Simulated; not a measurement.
# ZnGeAs2: one candidate structure, part 2 of 2

Aim: relax ZnGeAs2 from this start, structure reported for this formula (I-42d, No. 122), and see where it ends.

DFT PBE, scalar-relativistic, plane waves, PAW. Earlier steps stand in the parts before.

**4. The relaxation**

The input, input.yaml:

```yaml
crystal:
  lattice:
    - [-2.87488371, 2.87488371, 5.6776648339]
    - [2.87488371, -2.87488371, 5.6776648339]
    - [2.87488371, 2.87488371, -5.6776648339]
  atoms:
    - { symbol: Zn, position: [0.0, 0.0, 0.0] }
    - { symbol: Zn, position: [0.75, 0.25, 0.5] }
    - { symbol: Ge, position: [0.5, 0.5, 0.0] }
    - { symbol: Ge, position: [0.25, 0.75, 0.5] }
    - { symbol: As, position: [0.375, 0.3755808545, 0.5005808545] }
    - { symbol: As, position: [0.6244191455, 0.125, 0.9994191455] }
    - { symbol: As, position: [0.875, 0.8744191455, 0.4994191455] }
    - { symbol: As, position: [0.1255808545, 0.625, 0.0005808545] }
basis:
  ecutwfc: 420
kpoints:
  mp_grid: { grid: [10, 10, 10] }
hamiltonian:
  xc: pbe
scf:
  occupations: { method: gaussian, width: 0.01 }
output:
  forces: true
  stress: true
  eigenvalues: true
relax:
  adjacent_minimum: "off"
  f_tol: 0.01
  max_steps: 80
  cell: { stress_tol: 0.05 }
```

Launch:

```bash
dft run input.yaml --threads 1 --pin off --max-ram 2560MiB --backend cpu --events-out ev --progress --plain --runs-dir out
```

Output:

```text
Warning: RAYON_NUM_THREADS=1 ignored (pool sized by the plan → 1); use --threads N
Engine: dft, aarch64-unknown-linux-gnu
Pseudopotentials: kind: paw
Pseudopotential: Zn, paw, valence charge 12, recommended cutoff 420 eV (normal), Zn.paw
Pseudopotential: Ge, paw, valence charge 14, recommended cutoff 420 eV (normal), Ge.paw
Pseudopotential: As, paw, valence charge 15, recommended cutoff 420 eV (normal), As.paw
Functional definition: PBE
  parameter kappa = 0.804
  parameter beta = 0.06672455060314922
  exchange = pbe_x(kappa = kappa, mu = beta*pi^2/3)
  correlation = pbe_c(beta = beta)
Crystal: 8 atoms, lattice volume = 187.703 Å³
Basis set: ecut = 420 eV, 3707 PW (Γ), exchange–correlation on 96×96×96 points (8 copies of the dense FFT grid, shifted against one another)
Bands: 68, of which v1, the nominal top of the filled ones, is band 56 counted from 1 (55 counted from 0)
Symmetry: 8 space group operations
Space group: I-42d (ITA 122), of the structure as read, at distance tolerance 5.7e-5 Å
k-points: 102 of 1000 (time reversal used)
Non-local potential: Zn, projectors of the file, l = 0: 2, l = 1: 2, l = 2: 3, l = 3: 1
Non-local potential: Ge, projectors of the file, l = 0: 2, l = 1: 2, l = 2: 3, l = 3: 1
Non-local potential: As, projectors of the file, l = 0: 2, l = 1: 2, l = 2: 3, l = 3: 1
PAW form: soft (Blöchl's): semilocal exchange-correlation on the pseudo side does not see the compensation charge
PAW one-centre angular grid: Zn, 590 points (default); XC on 64 Gauss nodes
PAW one-centre angular grid: Ge, 590 points (default); XC on 64 Gauss nodes
PAW one-centre angular grid: As, 590 points (default); XC on 64 Gauss nodes
Initial density: superposition of atomic densities (neutral atoms: chi_scale 0, normalization atom), corrected by the library's trained network
Initial wavefunctions: pseudopotential atomic-orbital guess
Functional: x = pbe(κ = 0.804, μ = 0.2195149727645171), c = pbe(β = 0.06672455060314922)
SCF iter   1: F=—  HF=-34653.910842 eV  |F-HF|=—  |Δ(HF+E_count)|=         —  Δρ=9.57e-4  dr2=2.07e-3  ethr=1.77e-3  ⟨swp⟩=6.1  Hψ=26093  notcnv=0  defer=9
preconditioner: auto → Resta (q_TF=auto, 2.503 Å⁻¹)  ε∞=5.0  [insulator: Δε(μ)=0.066 eV  Ē_g=9.764 eV  σ=0.010 eV  W_gap=1.00  n_scr=44 (ndim 8)  ℏωp=19.5 eV  f_vac=0.093  D(μ)=0.00/eV (n_scr^D=0)  ε∞_Penn≈5.0]
SCF iter   2: F=—  HF=-34653.909275 eV  |F-HF|=—  |Δ(HF+E_count)|=   1.57e-3  Δρ=5.51e-4  dr2=7.83e-4  ethr=1.85e-6  ⟨swp⟩=2.0  Hψ=14357  notcnv=0  defer=609
SCF iter   3: F=—  HF=-34653.909399 eV  |F-HF|=—  |Δ(HF+E_count)|=   1.23e-4  Δρ=2.18e-4  dr2=7.45e-5  ethr=6.99e-7  ⟨swp⟩=2.0  Hψ=12626  notcnv=0  defer=609
SCF iter   4: F=—  HF=-34653.909273 eV  |F-HF|=—  |Δ(HF+E_count)|=   1.25e-4  Δρ=8.94e-5  dr2=2.26e-5  ethr=6.65e-8  ⟨swp⟩=2.0  Hψ=12009  notcnv=0  defer=609
SCF iter   5: F=—  HF=-34653.909282 eV  |F-HF|=—  |Δ(HF+E_count)|=   8.62e-6  Δρ=5.05e-5  dr2=4.13e-6  ethr=2.02e-8  ⟨swp⟩=2.0  Hψ=12025  notcnv=0  defer=609
SCF iter   6: F=—  HF=-34653.909285 eV  |F-HF|=—  |Δ(HF+E_count)|=   3.39e-6  Δρ=4.76e-5  dr2=3.31e-6  ethr=3.69e-9  ⟨swp⟩=2.0  Hψ=12025  notcnv=0  defer=609
SCF iter   7: F=—  HF=-34653.909285 eV  |F-HF|=—  |Δ(HF+E_count)|=   8.44e-7  Δρ=7.63e-6  dr2=1.28e-7  ethr=2.96e-9  ⟨swp⟩=2.0  Hψ=8539  notcnv=0  defer=609
SCF iter   8: F=-34653.909285 eV  HF=-34653.909285 eV  |F-HF|=2.99e-8  |Δ(HF+E_count)|=   1.56e-7  Δρ=3.09e-6  dr2=1.70e-8  ethr=8.93e-11  ⟨swp⟩=8.2  Hψ=30663  notcnv=0
SCF 1 converged in 8 iterations: F = -34653.909285 eV  dr2 = 1.70e-8
relax step   1: F+E_penalty+E_count = -34653.90928476 eV  Δ(F+E_penalty+E_count) = +0.000e0 eV  max|allowed force component| = 2.648e-2 eV/Å  Δτ_max = 0.0000 Å  P = +0.010 GPa  Ω = 187.703 Å³  (8 SCF iters, dr2 threshold 1.00e-7 eV, accepted)
Crystal: 8 atoms, lattice volume = 187.727 Å³
Basis set: ecut = 420 eV, 3715 PW (Γ), exchange–correlation on 96×96×96 points (8 copies of the dense FFT grid, shifted against one another)
Initial density: handed on by an earlier stage of this run
Initial wavefunctions: those handed on with the density
iter 1 solved again at ethr=1.78e-8 eV; its pass at ethr=3.10e-3 eV (dr2=2.00e-5 eV) is discarded
SCF iter   1: F=—  HF=-34653.909434 eV  |F-HF|=—  |Δ(HF+E_count)|=         —  Δρ=1.39e-4  dr2=1.97e-5  ethr=1.78e-8  ⟨swp⟩=3.0  Hψ=29904  notcnv=0
preconditioner: auto → Resta (q_TF=auto, 2.503 Å⁻¹)  ε∞=5.0  [insulator: Δε(μ)=0.064 eV  Ē_g=9.758 eV  σ=0.010 eV  W_gap=1.00  n_scr=44 (ndim 8)  ℏωp=19.5 eV  f_vac=0.089  D(μ)=0.00/eV (n_scr^D=0)  ε∞_Penn≈5.0]
SCF iter   2: F=—  HF=-34653.909436 eV  |F-HF|=—  |Δ(HF+E_count)|=   2.00e-6  Δρ=7.21e-5  dr2=6.07e-6  ethr=1.76e-8  ⟨swp⟩=2.0  Hψ=7854  notcnv=0
SCF iter   3: F=—  HF=-34653.909437 eV  |F-HF|=—  |Δ(HF+E_count)|=   8.74e-7  Δρ=4.20e-5  dr2=1.76e-6  ethr=5.42e-9  ⟨swp⟩=2.0  Hψ=9135  notcnv=0
SCF iter   4: F=—  HF=-34653.909436 eV  |F-HF|=—  |Δ(HF+E_count)|=   9.78e-7  Δρ=6.52e-6  dr2=4.73e-8  ethr=1.57e-9  ⟨swp⟩=2.0  Hψ=9164  notcnv=0
SCF iter   5: F=-34653.909436 eV  HF=-34653.909436 eV  |F-HF|=2.76e-9  |Δ(HF+E_count)|=   2.40e-8  Δρ=2.02e-6  dr2=6.67e-9  ethr=3.91e-11  ⟨swp⟩=4.0  Hψ=22632  notcnv=0
SCF 2 converged in 5 iterations: F = -34653.909436 eV  dr2 = 6.67e-9
relax step   2: F+E_penalty+E_count = -34653.90943587 eV  Δ(F+E_penalty+E_count) = -1.511e-4 eV  max|allowed force component| = 3.473e-3 eV/Å  Δτ_max = 0.0025 Å  P = -0.008 GPa  Ω = 187.727 Å³  energy of the carried Pulay correction = -5.711e-6 eV  (5 SCF iters, dr2 threshold 4.38e-8 eV, accepted)
Initial wavefunctions: pseudopotential atomic-orbital guess (no wavefunctions were taken with the density)
iter 1 solved again at ethr=5.51e-8 eV; its pass at ethr=3.10e-3 eV (dr2=6.18e-5 eV) is discarded
SCF iter   1: F=—  HF=-34653.909440 eV  |F-HF|=—  |Δ(HF+E_count)|=         —  Δρ=2.19e-6  dr2=7.42e-9  ethr=5.51e-8  ⟨swp⟩=3.0  Hψ=42260  notcnv=0
eigensolver tolerance schedule: the retry pair's looser diagonalisation over-reported the residual by 8324.43 of it (diagonalisation noise at 0.17 of the residual, at the tolerance the schedule requests for it); recorded, not acted on — ethr = c·dr2/N_el stays at c = 1.0e-1
preconditioner: auto → Resta (q_TF=auto, 2.503 Å⁻¹)  ε∞=5.0  [insulator: Δε(μ)=0.064 eV  Ē_g=9.759 eV  σ=0.010 eV  W_gap=1.00  n_scr=44 (ndim 8)  ℏωp=19.5 eV  f_vac=0.089  D(μ)=0.00/eV (n_scr^D=0)  ε∞_Penn≈5.0]
SCF iter   2: F=—  HF=-34653.909441 eV  |F-HF|=—  |Δ(HF+E_count)|=   1.08e-6  Δρ=1.39e-6  dr2=3.37e-9  ethr=6.62e-12  ⟨swp⟩=3.6  Hψ=17402  notcnv=0
SCF iter   3: F=—  HF=-34653.909441 eV  |F-HF|=—  |Δ(HF+E_count)|=   1.45e-9  Δρ=8.17e-7  dr2=1.40e-9  ethr=3.01e-12  ⟨swp⟩=2.4  Hψ=12111  notcnv=0
SCF iter   4: F=—  HF=-34653.909441 eV  |F-HF|=—  |Δ(HF+E_count)|=   1.63e-9  Δρ=2.40e-7  dr2=1.19e-10  ethr=1.25e-12  ⟨swp⟩=2.0  Hψ=9588  notcnv=0
SCF iter   5: F=-34653.909441 eV  HF=-34653.909441 eV  |F-HF|=2.91e-11  |Δ(HF+E_count)|=  5.82e-11  Δρ=2.31e-7  dr2=7.58e-11  ethr=1.00e-12  ⟨swp⟩=4.0  Hψ=24454  notcnv=0
SCF 3 converged in 5 iterations: F = -34653.909441 eV  dr2 = 7.58e-11
relax step   3: F+E_penalty+E_count = -34653.90944082 eV  Δ(F+E_penalty+E_count) = -4.948e-6 eV  max|allowed force component| = 3.492e-3 eV/Å  Δτ_max = 0.0000 Å  P = -0.008 GPa  Ω = 187.727 Å³  stress off target by 1.41e-2 GPa  SCF on the basis re-selected at this cell (its energy is not comparable with the rows above)  (5 SCF iters)
basis re-selected at this cell: Δ(F+E_penalty+E_count) = -4.948e-6 eV, ΔP = +0.000 GPa vs the last step (what re-selecting the basis moved, of the pressure what is left beyond the Pulay correction that the steps carried, after the strain that the cell walked since its last selection, with what the two solves' SCF thresholds leave and, on support functions, any second-order correction that the steps lacked; it is no measure of the basis error at this ecutwfc). This SCF's stress stands 1.41e-2 GPa from its target on what of the cell is left free (relax.cell.stress_tol is 5.00e-2 GPa) and its largest allowed force component is 3.49e-3 eV/Å (relax.f_tol is 1.00e-2 eV/Å): within both
SCF converged after 5 iterations
Free energy (F): -34653.909441 eV
Harris-Foulkes:  -34653.909441 eV  (|F-HF|=2.91e-11)
Internal energy: -34653.909441 eV  (E = F + TS)
E sigma→0 (E₀):  -34653.909441 eV
Fermi energy:    7.761065 eV
--- Per-component energies (eV) ---
  E_band       = -1353.038683
  E_kinetic    = 893.893895
  E_local      = -16372.196430  (includes V_loc(G=0)·N_el)
  E_nonlocal   = -621.505028
  E_hartree    = 7890.174348
  E_xc         = -741.000742
  E_vxc        = -548.215840  (∫ρ·V_xc dr)
  E_paw        = -15032.785543  (= ΣΔE_a)
  E_vpaw       = -485.364447  (= ΣTr[D̂ρ^β])
  E_aug_tail   = -0.000100  (compensation charges beyond the density's cutoff)
  E_ewald      = -10670.489841
  E_smearing   = -0.000000  (= −TS)
  E_closure    = -0.000000  (closes the sum)
  Σ components = -34653.909441   (vs F -34653.909441, Δ=0.00e0)
--- Forces (eV/Å), atoms counted from 1 ---
  atom   1  Zn     0.00000000     0.00000000    -0.00000000
  atom   2  Zn     0.00000000    -0.00000000    -0.00000000
  atom   3  Ge    -0.00000000     0.00000000     0.00000000
  atom   4  Ge     0.00000000    -0.00000000     0.00000000
  atom   5  As    -0.00349243     0.00000000    -0.00000000
  atom   6  As     0.00000000     0.00349243     0.00000000
  atom   7  As     0.00349243     0.00000000     0.00000000
  atom   8  As    -0.00000000    -0.00349243     0.00000000
  max |Σ_I F_I| component: 2.08e-17 eV/Å
--- Stress (GPa, compression-positive) ---
       -0.014109      -0.000000       0.000000
       -0.000000      -0.014109      -0.000000
        0.000000      -0.000000       0.003754
  P = ⅓ Tr σ = -0.0082 GPa (-0.082 kbar)
--- Band table (eV; the first three rows and the last of 102) ---
  k-point 0: bands = ["-27.6378", "-27.6373", "-27.6373", "-27.6372", "-27.6372", "-27.6370", "-27.6364", "-27.6364", "-27.5696", "-27.5691", "-27.5689", "-27.5689", "-27.5409", "-27.5405", "-27.5397", "-27.5397", "-27.5249", "-27.5248", "-27.5248", "-27.5248", "-17.1368", "-17.1360", "-17.1360", "-17.1326", "-17.1287", "-17.1287", "-17.1160", "-17.1145", "-17.1129", "-17.1111", "-5.1708", "-2.8396", "-2.8396", "-2.8336", "-1.2478", "0.6886", "0.8155", "0.8351", "0.8351", "0.9064", "0.9587", "0.9617", "1.0415", "1.0737", "1.0737", "1.0746", "2.8762", "3.9361", "3.9361", "4.1409", "4.3300", "5.3454", "5.3454", "7.7073", "7.7073", "7.7291", "7.7930", "9.0883", "9.2065", "10.6684", "10.6684", "10.8581", "12.2010", "12.3212", "12.4529", "12.4529", "13.3824", "13.3824"]
  k-point 1: bands = ["-27.6378", "-27.6373", "-27.6373", "-27.6372", "-27.6371", "-27.6370", "-27.6364", "-27.6364", "-27.5696", "-27.5691", "-27.5690", "-27.5690", "-27.5409", "-27.5404", "-27.5397", "-27.5397", "-27.5249", "-27.5248", "-27.5248", "-27.5247", "-17.1369", "-17.1360", "-17.1358", "-17.1326", "-17.1289", "-17.1289", "-17.1159", "-17.1145", "-17.1129", "-17.1112", "-5.1114", "-2.9568", "-2.9035", "-2.8339", "-1.1374", "0.5921", "0.8161", "0.8349", "0.8971", "0.9111", "0.9412", "0.9585", "1.0040", "1.0793", "1.0818", "1.1746", "2.8785", "3.8401", "3.8697", "4.4114", "4.4191", "5.2602", "5.4650", "6.5249", "7.5270", "7.6697", "8.6668", "9.1865", "9.7220", "10.6470", "10.6953", "11.1437", "11.8407", "12.0481", "12.3002", "12.8645", "13.1908", "13.5572"]
  k-point 2: bands = ["-27.6377", "-27.6373", "-27.6373", "-27.6371", "-27.6370", "-27.6370", "-27.6365", "-27.6365", "-27.5695", "-27.5691", "-27.5690", "-27.5690", "-27.5407", "-27.5403", "-27.5398", "-27.5398", "-27.5249", "-27.5249", "-27.5247", "-27.5247", "-17.1369", "-17.1360", "-17.1352", "-17.1325", "-17.1294", "-17.1292", "-17.1157", "-17.1146", "-17.1127", "-17.1113", "-4.9393", "-3.2169", "-3.0526", "-2.8535", "-0.8852", "0.4714", "0.8198", "0.8341", "0.9168", "0.9241", "0.9326", "0.9514", "0.9839", "1.0663", "1.0993", "1.2671", "2.7844", "3.8256", "4.0387", "4.4599", "4.7523", "5.2488", "5.5523", "5.9288", "6.8883", "7.5558", "9.1378", "9.2934", "10.4675", "10.8178", "10.9157", "11.3985", "11.8364", "11.8952", "12.0854", "12.7432", "13.8699", "14.1288"]
  k-point 101: bands = ["-27.6379", "-27.6379", "-27.6370", "-27.6370", "-27.6367", "-27.6367", "-27.6365", "-27.6365", "-27.5693", "-27.5693", "-27.5690", "-27.5690", "-27.5407", "-27.5407", "-27.5396", "-27.5396", "-27.5248", "-27.5248", "-27.5248", "-27.5248", "-17.1369", "-17.1369", "-17.1347", "-17.1347", "-17.1278", "-17.1278", "-17.1157", "-17.1157", "-17.1116", "-17.1116", "-4.3592", "-4.3592", "-2.8628", "-2.8628", "-0.0401", "-0.0401", "0.8654", "0.8654", "0.8803", "0.8803", "0.9830", "0.9830", "0.9900", "0.9900", "1.1019", "1.1019", "3.9654", "3.9654", "4.5181", "4.5181", "5.1763", "5.1763", "5.9310", "5.9310", "6.4947", "6.4947", "8.8165", "8.8165", "9.1566", "9.1566", "10.0248", "10.0248", "11.0295", "11.0295", "13.6565", "13.6565", "14.0311", "14.0311"]
--- Relaxed structure (2 steps of the walk, 2 accepted, 1 SCFs on fresh bases) ---
  F+E_penalty+E_count = -34653.90944082 eV   max|allowed force component| = 3.492e-3 eV/Å   (the final SCF, on the basis selected at the relaxed cell)
  cell:  # Å, volume = 187.7274 Å³
    - [-2.8746584943284357, 2.8746584943284357, 5.679304178876092]
    - [2.8746584943284357, -2.8746584943284357, 5.679304178876092]
    - [2.8746584943284357, 2.8746584943284357, -5.679304178876092]
  atoms:
    - { symbol: Zn, position: [1.4166841820368656e-34, -1.6816762705293935e-34, -4.186973584548998e-35] }
    - { symbol: Zn, position: [0.7499999999999999, 0.25, 0.49999999999999994] }
    - { symbol: Ge, position: [0.49999999999999994, 0.49999999999999994, -5.7669038327187494e-21] }
    - { symbol: Ge, position: [0.25, 0.7499999999999999, 0.49999999999999994] }
    - { symbol: As, position: [0.37499999999999994, 0.37514028538762567, 0.5001402853876258] }
    - { symbol: As, position: [0.6248597146123743, 0.125, 0.9998597146123743] }
    - { symbol: As, position: [0.8750000000000001, 0.8748597146123744, 0.49985971461237433] }
    - { symbol: As, position: [0.12514028538762564, 0.625, 0.0001402853876256993] }
```

Run time: 6 min. Hardware: 1 thread of Arm Neoverse V2, shared host; peak memory 1.1 GiB.

The steps of the relaxation:

```csv
step,E - E(step 1) (eV/cell),largest force component (eV/Å),pressure (GPa),volume (Å³)
1,0.0000,0.0265,0.01,187.70
2,-0.0002,0.0035,-0.01,187.73
3,-0.0002,0.0035,-0.01,187.73
```

Step 1 is the start. Step 3 repeats the geometry before it on a plane-wave basis chosen anew for that cell, so its energy need not be comparable with the rows above.

Lengths and angles in the start's conventional setting:

|  | before | after | change |
| --- | --- | --- | --- |
| a (Å) | 5.750 | 5.749 | 0.0 % |
| b (Å) | 5.750 | 5.749 | 0.0 % |
| c (Å) | 11.355 | 11.359 | 0.0 % |
| volume (Å³/atom) | 23.46 | 23.47 | 0.0 % |
| shortest distance (Å) | 2.477 | 2.479 | +0.1 % |
| space group (0.01 Å) | I-42d | I-42d | same |

Forces and stress were held to the start's 8 operations: a distortion of lower symmetry was not tested.

**5. Results**

This closing draws on all 2 parts. Changes of volume or cell count from the first structure of part 1.

Formation energies count from the elements, computed with the same settings in runs not shown here.

```
                          quantity                                                                       value
               cell (conventional)  a = 5.749 Å, b = 5.749 Å, c = 11.359 Å, α = 90.00°, β = 90.00°, γ = 90.00°
                       space group                                                             I-42d (No. 122)
                            volume                                                               23.47 Å³/atom
                   gap on the mesh                                                                     0.06 eV
formation energy from the elements                                                              -0.168 eV/atom
```

What this shows: The space group stayed I-42d, and from the first guess the volume went from 22.40 to 23.47 Å³/atom. With -0.17 eV/atom it lies under the elements, which doesn't yet make it stable against other compounds of them.

These are semilocal Kohn-Sham gaps, which aren't the measured quantity. Such gaps usually fall short of the measured ones.
